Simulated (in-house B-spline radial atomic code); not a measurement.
**Np⁵²⁺: binding energies from hole states**

How tightly is each shell of Np⁵²⁺ bound, and how much do the other electrons relax when one leaves?

The numbers are computed with in-house B-spline radial atomic code version 1 (Dirac-Hartree-Fock, average of configuration, Fermi nucleus, basis-set limit), except any that are marked as measured or tabulated.

### 1 Starting point

```
element       : neptunium (Z = 93)
charge        : +52
electrons     : 41
configuration : [Kr] 4d5
Hamiltonian   : Dirac-Coulomb
nucleus       : Fermi, rms radius 5.744 fm
```

Outer shells as boxes (Hund's rule):

[Kr] 4d5
```
[Kr] core
4d [↑ ][↑ ][↑ ][↑ ][↑ ]
```

The boxes draw the filling by Hund's rule, which heavy ions in jj coupling don't follow; these runs average over all states of the configuration.

The run's settings:

```ini
Z = 93
electrons = 41.0
configuration = [Kr] 4d5
hamiltonian = dirac
method = hf
spin_polarised = False
nucleus = fermi
rms_radius = 5.743554869145866
mass_number = 237
atomic_mass = 237.04817164
speed_of_light = 137.035999084
```

The reference is known from an earlier run: -26874.616925 hartree in all. Up to eight levels, counted from the top:

| orbital | occupation | energy (eV) | <r> (bohr) |
| --- | --- | --- | --- |
| 3p3/2 | 4 | -7091.50 | 0.1519 |
| 3d3/2 | 4 | -6524.44 | 0.1310 |
| 3d5/2 | 6 | -6329.66 | 0.1362 |
| 4s1/2 | 2 | -3841.71 | 0.2916 |
| 4p1/2 | 2 | -3669.60 | 0.2871 |
| 4p3/2 | 4 | -3357.53 | 0.3133 |
| 4d3/2 | 2 | -3108.63 | 0.3007 |
| 4d5/2 | 3 | -3046.29 | 0.3080 |

### 2 The 1s hole

Changes to the settings of step 1:

```diff
@@ -1,4 +1,4 @@
 Z = 93
-electrons = 41.0
-configuration = [Kr] 4d5
+electrons = 40.0
+configuration = 1s1 2s2 2p6 3s2 3p6 3d10 4s2 4p6 4d5
 hamiltonian = dirac
```

From the run's result record (rounded, not every field):

```text
{
  "status": "converged",
  "iterations": 8,
  "energy [hartree]": {"total": -22384.8715254, "kinetic": 27402.3608469, "nuclear": -54370.4337324, "coulomb": 4869.25100574, "exact_exchange": -286.049645591},
  "breit [hartree]": {"gaunt": 22.08241, "retardation": -2.88783, "frequency_dependence": -0.585449},
  "qed [hartree]": {"self_energy": 22.40735, "uehling": -5.489344, "wichmann_kroll": 0.2956538},
  "total_with_corrections [hartree]": -22349.0152513,
  "orbitals [hartree, bohr; first row names the columns]": [
    ["name", "occ", "eps", "<r>"],
    ["1s1/2", 1.0, -4558.8355, 0.013416],
    ["2s1/2", 2.0, -949.55157, 0.055068],
    ["2p1/2", 2.0, -924.57529, 0.04436],
    ["2p3/2", 4.0, -769.99939, 0.054686],
    ["3s1/2", 2.0, -317.94504, 0.14166],
    ["3p1/2", 2.0, -305.52448, 0.13248],
    ["3p3/2", 4.0, -268.4122, 0.14998],
    ["3d3/2", 4.0, -247.52996, 0.12917],
    ["3d5/2", 6.0, -239.99433, 0.13438],
    ["4s1/2", 2.0, -145.50941, 0.28793],
    ["4p1/2", 2.0, -139.47518, 0.28268],
    ["4p3/2", 4.0, -127.47697, 0.3088],
    ["4d3/2", 2.0, -118.26056, 0.29593],
    ["4d5/2", 3.0, -115.8372, 0.30326]
  ],
  "sum_r [bohr^k]": {"-1": 584.7246, "1": 6.780283, "2": 1.739773},
  "energy_minus_base [hartree]": 4489.7454,
  "energy_minus_base_with_corrections [hartree]": 4461.55561
}
```

It took 0.45 s on 1 thread, shared host.

energy_minus_base is the energy less that of the reference run.

### 3 The 2s hole

Changes to the settings of step 2:

```diff
@@ -2,3 +2,3 @@
 electrons = 40.0
-configuration = 1s1 2s2 2p6 3s2 3p6 3d10 4s2 4p6 4d5
+configuration = 1s2 2s1 2p6 3s2 3p6 3d10 4s2 4p6 4d5
 hamiltonian = dirac
```

Results of the run:

```text
{
  "status": "converged",
  "iterations": 8,
  "energy [hartree]": {"total": -25945.769684, "kinetic": 32087.034534, "nuclear": -62730.4296438, "coulomb": 5030.45481542, "exact_exchange": -332.829389598},
  "breit [hartree]": {"gaunt": 39.9254, "retardation": -4.155236, "frequency_dependence": -1.102971},
  "qed [hartree]": {"self_energy": 33.35462, "uehling": -8.44779, "wichmann_kroll": 0.4567456},
  "total_with_corrections [hartree]": -25885.7036282,
  "orbitals [hartree, bohr; first row names the columns]": [
    ["name", "occ", "eps", "<r>"],
    ["1s1/2", 2.0, -4511.8534, 0.01344],
    ["2s1/2", 1.0, -944.17252, 0.055529],
    ["2p1/2", 2.0, -913.75556, 0.044787],
    ["2p3/2", 4.0, -763.5802, 0.055041],
    ["3s1/2", 2.0, -316.50031, 0.14213],
    ["3p1/2", 2.0, -303.74429, 0.13322],
    ["3p3/2", 4.0, -267.3969, 0.15053],
    ["3d3/2", 4.0, -247.27065, 0.12946],
    ["3d5/2", 6.0, -239.82876, 0.13461],
    ["4s1/2", 2.0, -145.07485, 0.28874],
    ["4p1/2", 2.0, -138.93788, 0.28378],
    ["4p3/2", 4.0, -127.15712, 0.30959],
    ["4d3/2", 2.0, -118.1652, 0.29628],
    ["4d5/2", 3.0, -115.7722, 0.30352]
  ],
  "sum_r [bohr^k]": {"-1": 674.6677, "1": 6.757022, "2": 1.744622},
  "energy_minus_base [hartree]": 928.847241,
  "energy_minus_base_with_corrections [hartree]": 924.867236
}
```

Run time: 0.47 s. Hardware: 1 thread, shared host.

### 4 The 2p1/2 hole

In configurations, a minus sign after the shell means j = l − 1/2 and a plus sign j = l + 1/2; the count of electrons follows.

Changes to the settings of step 3:

```diff
@@ -2,3 +2,3 @@
 electrons = 40.0
-configuration = 1s2 2s1 2p6 3s2 3p6 3d10 4s2 4p6 4d5
+configuration = 1s2 2s2 2p-1 2p+4 3s2 3p6 3d10 4s2 4p6 4d5
 hamiltonian = dirac
```

Results of the run:

```text
{
  "status": "converged",
  "iterations": 8,
  "energy [hartree]": {"total": -25976.2541007, "kinetic": 32136.9295919, "nuclear": -62783.607303, "coulomb": 5004.24888354, "exact_exchange": -333.825273115},
  "breit [hartree]": {"gaunt": 38.24473, "retardation": -3.980065, "frequency_dependence": -1.081353},
  "qed [hartree]": {"self_energy": 35.31405, "uehling": -8.936368, "wichmann_kroll": 0.4805524},
  "total_with_corrections [hartree]": -25916.1740324,
  "orbitals [hartree, bohr; first row names the columns]": [
    ["name", "occ", "eps", "<r>"],
    ["1s1/2", 2.0, -4517.0883, 0.013429],
    ["2s1/2", 2.0, -944.03708, 0.05534],
    ["2p1/2", 1.0, -917.55205, 0.04493],
    ["2p3/2", 4.0, -766.00703, 0.054948],
    ["3s1/2", 2.0, -316.98402, 0.14205],
    ["3p1/2", 2.0, -303.6732, 0.13308],
    ["3p3/2", 4.0, -267.69816, 0.15038],
    ["3d3/2", 4.0, -247.21452, 0.12947],
    ["3d5/2", 6.0, -239.99399, 0.13448],
    ["4s1/2", 2.0, -145.21059, 0.28851],
    ["4p1/2", 2.0, -138.93206, 0.28374],
    ["4p3/2", 4.0, -127.2497, 0.30937],
    ["4d3/2", 2.0, -118.15396, 0.29629],
    ["4d5/2", 3.0, -115.82617, 0.30335]
  ],
  "sum_r [bohr^k]": {"-1": 675.2493, "1": 6.76337, "2": 1.743852},
  "energy_minus_base [hartree]": 898.362825,
  "energy_minus_base_with_corrections [hartree]": 894.396832
}
```

Wall time 0.43 s (1 thread, shared host).

### 5 The 2p3/2 hole

Changes to the settings of step 4:

```diff
@@ -2,3 +2,3 @@
 electrons = 40.0
-configuration = 1s2 2s2 2p-1 2p+4 3s2 3p6 3d10 4s2 4p6 4d5
+configuration = 1s2 2s2 2p-2 2p+3 3s2 3p6 3d10 4s2 4p6 4d5
 hamiltonian = dirac
```

Results of the run:

```text
{
  "status": "converged",
  "iterations": 8,
  "energy [hartree]": {"total": -26124.7365959, "kinetic": 32706.1869515, "nuclear": -63525.9625064, "coulomb": 5032.381401, "exact_exchange": -337.342442013},
  "breit [hartree]": {"gaunt": 39.78472, "retardation": -3.97523, "frequency_dependence": -0.8504177},
  "qed [hartree]": {"self_energy": 35.31513, "uehling": -9.021692, "wichmann_kroll": 0.4859945},
  "total_with_corrections [hartree]": -26062.960504,
  "orbitals [hartree, bohr; first row names the columns]": [
    ["name", "occ", "eps", "<r>"],
    ["1s1/2", 2.0, -4511.2801, 0.013435],
    ["2s1/2", 2.0, -942.55344, 0.055393],
    ["2p1/2", 2.0, -914.69063, 0.044792],
    ["2p3/2", 3.0, -764.79317, 0.055249],
    ["3s1/2", 2.0, -316.74009, 0.14216],
    ["3p1/2", 2.0, -303.78923, 0.1332],
    ["3p3/2", 4.0, -267.29846, 0.15041],
    ["3d3/2", 4.0, -247.3368, 0.12942],
    ["3d5/2", 6.0, -239.72589, 0.13467],
    ["4s1/2", 2.0, -145.13664, 0.28866],
    ["4p1/2", 2.0, -138.95012, 0.28375],
    ["4p3/2", 4.0, -127.13167, 0.30962],
    ["4d3/2", 2.0, -118.18673, 0.29622],
    ["4d5/2", 3.0, -115.74705, 0.30358]
  ],
  "sum_r [bohr^k]": {"-1": 683.2327, "1": 6.757542, "2": 1.744741},
  "energy_minus_base [hartree]": 749.880329,
  "energy_minus_base_with_corrections [hartree]": 747.61036
}
```

It took 0.46 s on 1 thread, shared host.

### 6 The 3s hole

Changes to the settings of step 5:

```diff
@@ -2,3 +2,3 @@
 electrons = 40.0
-configuration = 1s2 2s2 2p-2 2p+3 3s2 3p6 3d10 4s2 4p6 4d5
+configuration = 1s2 2s2 2p6 3s1 3p6 3d10 4s2 4p6 4d5
 hamiltonian = dirac
```

Results of the run:

```text
{
  "status": "converged",
  "iterations": 8,
  "energy [hartree]": {"total": -26565.2082387, "kinetic": 33039.1891001, "nuclear": -64404.3013583, "coulomb": 5148.18929496, "exact_exchange": -348.28527544},
  "breit [hartree]": {"gaunt": 41.92137, "retardation": -4.339972, "frequency_dependence": -1.075262},
  "qed [hartree]": {"self_energy": 34.99456, "uehling": -8.871784, "wichmann_kroll": 0.4785401},
  "total_with_corrections [hartree]": -26502.0644209,
  "orbitals [hartree, bohr; first row names the columns]": [
    ["name", "occ", "eps", "<r>"],
    ["1s1/2", 2.0, -4500.5194, 0.013439],
    ["2s1/2", 2.0, -936.69378, 0.05557],
    ["2p1/2", 2.0, -906.89629, 0.044952],
    ["2p3/2", 4.0, -757.95746, 0.05524],
    ["3s1/2", 1.0, -315.3989, 0.14309],
    ["3p1/2", 2.0, -301.40784, 0.13392],
    ["3p3/2", 4.0, -265.48999, 0.15134],
    ["3d3/2", 4.0, -245.38294, 0.13038],
    ["3d5/2", 6.0, -238.13498, 0.1355],
    ["4s1/2", 2.0, -144.61856, 0.28928],
    ["4p1/2", 2.0, -138.44901, 0.28476],
    ["4p3/2", 4.0, -126.73579, 0.31056],
    ["4d3/2", 2.0, -117.74436, 0.29741],
    ["4d5/2", 3.0, -115.39079, 0.30459]
  ],
  "sum_r [bohr^k]": {"-1": 692.6743, "1": 6.698577, "2": 1.738642},
  "energy_minus_base [hartree]": 309.408687,
  "energy_minus_base_with_corrections [hartree]": 308.506443
}
```

Run time: 0.49 s. Hardware: 1 thread, shared host.

Radial density 4πr²n(r) and radial functions P(r) = rR(r):

| r (bohr) | 4πr²n | 3s1/2 | 4d5/2 |
| --- | --- | --- | --- |
| 0.00110 | 26.99 | 0.6198 | 0.0001 |
| 0.00158 | 42.19 | 0.7646 | 0.0002 |
| 0.00227 | 63.36 | 0.9175 | 0.0004 |
| 0.00327 | 90.11 | 1.0560 | 0.0012 |
| 0.00470 | 118.1 | 1.1339 | 0.0034 |
| 0.00676 | 139.1 | 1.0802 | 0.0092 |
| 0.00971 | 143.3 | 0.8013 | 0.0243 |
| 0.0140 | 132.2 | 0.2090 | 0.0621 |
| 0.0201 | 128.8 | -0.6540 | 0.1488 |
| 0.0289 | 154.7 | -1.5044 | 0.3301 |
| 0.0415 | 177.3 | -1.7061 | 0.6500 |
| 0.0596 | 153.2 | -0.6308 | 1.0751 |
| 0.0857 | 145.7 | 1.4629 | 1.3372 |
| 0.123 | 155.6 | 2.9200 | 0.8969 |
| 0.177 | 84.90 | 2.4005 | -0.5132 |
| 0.255 | 65.29 | 0.9179 | -1.9147 |
| 0.366 | 42.48 | 0.1471 | -1.7981 |
| 0.526 | 4.842 | 0.0088 | -0.6727 |
| 0.756 | 0.05453 | 0.0003 | -0.0811 |
| 1.09 | 2.476e-05 | 0.0000 | -0.0020 |

Clear maxima of the radial density (full grid of the record): 0.0081, 0.042, 0.10 bohr.

X-ray form factor of the spherical density:

| sinθ/λ (1/Å) | f (electrons) |
| --- | --- |
| 0 | 40.000 |
| 0.1 | 39.872 |
| 0.2 | 39.493 |
| 0.3 | 38.874 |
| 0.4 | 38.035 |
| 0.6 | 35.801 |
| 0.8 | 33.042 |
| 1 | 30.035 |
| 1.4 | 24.238 |
| 1.8 | 19.667 |
| 2.5 | 14.788 |
| 4 | 8.987 |
| 6 | 5.209 |

### 7 The 3p1/2 hole

Changes to the settings of step 6:

```diff
@@ -2,3 +2,3 @@
 electrons = 40.0
-configuration = 1s2 2s2 2p6 3s1 3p6 3d10 4s2 4p6 4d5
+configuration = 1s2 2s2 2p6 3s2 3p-1 3p+4 3d10 4s2 4p6 4d5
 hamiltonian = dirac
```

Results of the run:

```text
{
  "status": "converged",
  "iterations": 8,
  "energy [hartree]": {"total": -26578.7371203, "kinetic": 33059.7372724, "nuclear": -64428.4553285, "coulomb": 5138.83032863, "exact_exchange": -348.849392787},
  "breit [hartree]": {"gaunt": 41.58098, "retardation": -4.307749, "frequency_dependence": -1.082241},
  "qed [hartree]": {"self_energy": 35.45228, "uehling": -8.987014, "wichmann_kroll": 0.4840639},
  "total_with_corrections [hartree]": -26515.559684,
  "orbitals [hartree, bohr; first row names the columns]": [
    ["name", "occ", "eps", "<r>"],
    ["1s1/2", 2.0, -4501.5664, 0.013438],
    ["2s1/2", 2.0, -937.42294, 0.055517],
    ["2p1/2", 2.0, -907.06138, 0.044989],
    ["2p3/2", 4.0, -758.48822, 0.055227],
    ["3s1/2", 2.0, -314.89565, 0.14272],
    ["3p1/2", 1.0, -302.26754, 0.1343],
    ["3p3/2", 4.0, -266.00318, 0.15122],
    ["3d3/2", 4.0, -245.2198, 0.13031],
    ["3d5/2", 6.0, -238.41447, 0.13543],
    ["4s1/2", 2.0, -144.74864, 0.28938],
    ["4p1/2", 2.0, -138.36976, 0.28449],
    ["4p3/2", 4.0, -126.79813, 0.31044],
    ["4d3/2", 2.0, -117.76597, 0.29734],
    ["4d5/2", 3.0, -115.43435, 0.30447]
  ],
  "sum_r [bohr^k]": {"-1": 692.9364, "1": 6.704815, "2": 1.739795},
  "energy_minus_base [hartree]": 295.879805,
  "energy_minus_base_with_corrections [hartree]": 295.01118
}
```

Wall time 0.46 s (1 thread, shared host).

### 8 The 3p3/2 hole

Changes to the settings of step 7:

```diff
@@ -2,3 +2,3 @@
 electrons = 40.0
-configuration = 1s2 2s2 2p6 3s2 3p-1 3p+4 3d10 4s2 4p6 4d5
+configuration = 1s2 2s2 2p6 3s2 3p-2 3p+3 3d10 4s2 4p6 4d5
 hamiltonian = dirac
```

Results of the run:

```text
{
  "status": "converged",
  "iterations": 8,
  "energy [hartree]": {"total": -26614.2769037, "kinetic": 33196.6317076, "nuclear": -64615.5398884, "coulomb": 5155.07506029, "exact_exchange": -350.443783215},
  "breit [hartree]": {"gaunt": 41.9109, "retardation": -4.306948, "frequency_dependence": -1.017289},
  "qed [hartree]": {"self_energy": 35.45887, "uehling": -9.01048, "wichmann_kroll": 0.4855385},
  "total_with_corrections [hartree]": -26550.7194865,
  "orbitals [hartree, bohr; first row names the columns]": [
    ["name", "occ", "eps", "<r>"],
    ["1s1/2", 2.0, -4500.0803, 0.013439],
    ["2s1/2", 2.0, -936.68184, 0.055533],
    ["2p1/2", 2.0, -906.69882, 0.044952],
    ["2p3/2", 4.0, -757.5968, 0.055288],
    ["3s1/2", 2.0, -314.58305, 0.14277],
    ["3p1/2", 2.0, -301.60614, 0.13395],
    ["3p3/2", 3.0, -265.80424, 0.15182],
    ["3d3/2", 4.0, -245.27613, 0.13044],
    ["3d5/2", 6.0, -237.85041, 0.13553],
    ["4s1/2", 2.0, -144.67304, 0.28954],
    ["4p1/2", 2.0, -138.42681, 0.28481],
    ["4p3/2", 4.0, -126.67127, 0.31025],
    ["4d3/2", 2.0, -117.71009, 0.29751],
    ["4d5/2", 3.0, -115.34449, 0.30474]
  ],
  "sum_r [bohr^k]": {"-1": 694.9483, "1": 6.691747, "2": 1.736476},
  "energy_minus_base [hartree]": 260.340022,
  "energy_minus_base_with_corrections [hartree]": 259.851378
}
```

Run time: 0.44 s. Hardware: 1 thread, shared host.

### 9 Results

| hole | ΔSCF (eV) | with Breit, QED, recoil (eV) | −ε of the parent (eV) | −ε less ΔSCF (eV) |
| --- | --- | --- | --- | --- |
| 1s | 122172.2 | 121405.1 | 122242.6 | 70.36 |
| 2s | 25275.2 | 25166.9 | 25304.5 | 29.31 |
| 2p1/2 | 24445.7 | 24337.8 | 24480.6 | 34.90 |
| 2p3/2 | 20405.3 | 20343.5 | 20434.3 | 28.98 |
| 3s | 8419.44 | 8394.89 | 8427.44 | 8.00 |
| 3p1/2 | 8051.30 | 8027.66 | 8060.39 | 9.09 |
| 3p3/2 | 7084.21 | 7070.92 | 7091.50 | 7.29 |

What this shows: Every ΔSCF value lies below −ε, since the other electrons relax into the hole: by 70.4 eV for 1s and 7.29 eV for 3p3/2. The difference of the 1s and 2p3/2 holes gives a Kα1 line at 101061.6 eV for this charge state (with Breit, QED and recoil). The spin-orbit splitting of the 2p hole is 3994.26 eV with those corrections. Values are for the free ion, measured from the vacuum level.
